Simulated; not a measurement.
# CuNiPd under changes of volume

One of the cells (12.968 Å³/atom); the others are scaled copies at fixed shape and fractional positions:

```
Pd Cu Ni
1.0
     2.65919    0.00000    0.00000
    -1.32959    2.30292    0.00000
     0.00000    0.00000    6.35282
Pd Cu Ni
1 1 1
Direct
  0.33333 0.66667 0.66499
  0.00000 0.00000 0.01273
  0.66667 0.33333 0.32227
```

The cell comes from a database or a generator and needn't be the stable form of this composition.

```yaml
Program: an electronic-structure code
Functional: PBEsol
Potentials_or_basis: built-in PAW
Cutoff: "420 eV (not typed: the program's choice for these potentials)"
k_mesh: 11 × 11 × 4
Occupations: fermi-dirac, width 0.05 eV
Spin: collinear spin, ferromagnetic start
Starting_moments: "[0.0, 0.6, 1.0] μB"
```

```tsv
volume (Å³/atom)	energy over the lowest point (meV/atom)	pressure (GPa)	moment (μB per cell)	largest force (eV/Å)
12.190	0.00	1.3	0.62	0.191
12.449	1.41	-2.8	0.63	0.193
12.709	8.99	-6.3	0.64	0.195
12.968	21.98	-9.5	0.65	0.196
13.227	39.71	-12.2	0.66	0.196
13.487	61.60	-14.6	0.67	0.195
13.746	?	?	?	?
```

What does the run at 13.746 Å³/atom give?

Energy over the lowest point 87.11 meV/atom; pressure -16.7 GPa; moment 0.69 μB per cell; largest force 0.193 eV/Å.

Worked out: A Birch-Murnaghan fit of order 3 (a polynomial in V^(-2/3)) to the other rows has its minimum at 12.26 Å³/atom with B0 = V·E''(V) = 199 GPa and B' = 5.3 at fixed shape and positions, which overstates the stiffness. It gives 87.03 meV/atom at 13.746 Å³/atom, against the run's 87.11, and -dE/dV = -16.7 GPa, against -16.7. A straight line through the other rows of the moment, of slope 0.0386 μB per Å³/atom, extrapolates to 0.68 μB, against the run's 0.69.

Energies are extrapolated to zero smearing.

Caveats: the PAW data sets come from PBE, with cores solved anew for the run's functional, which leaves a small shift of forces and pressure.

Time and hardware: 7 timed runs behind this (PBEsol single point; inputs of 3 atoms) needed 14 to 21 s of wall time each (median 17 s), on one thread of Intel Xeon at 2.3 GHz. Launch command: `dft run input.yaml --threads 1 --pin off --max-ram 3584MiB --backend cpu --events-out ev --progress --plain --runs-dir out`. The hosts were shared, so the times are rough. The program was a development build.
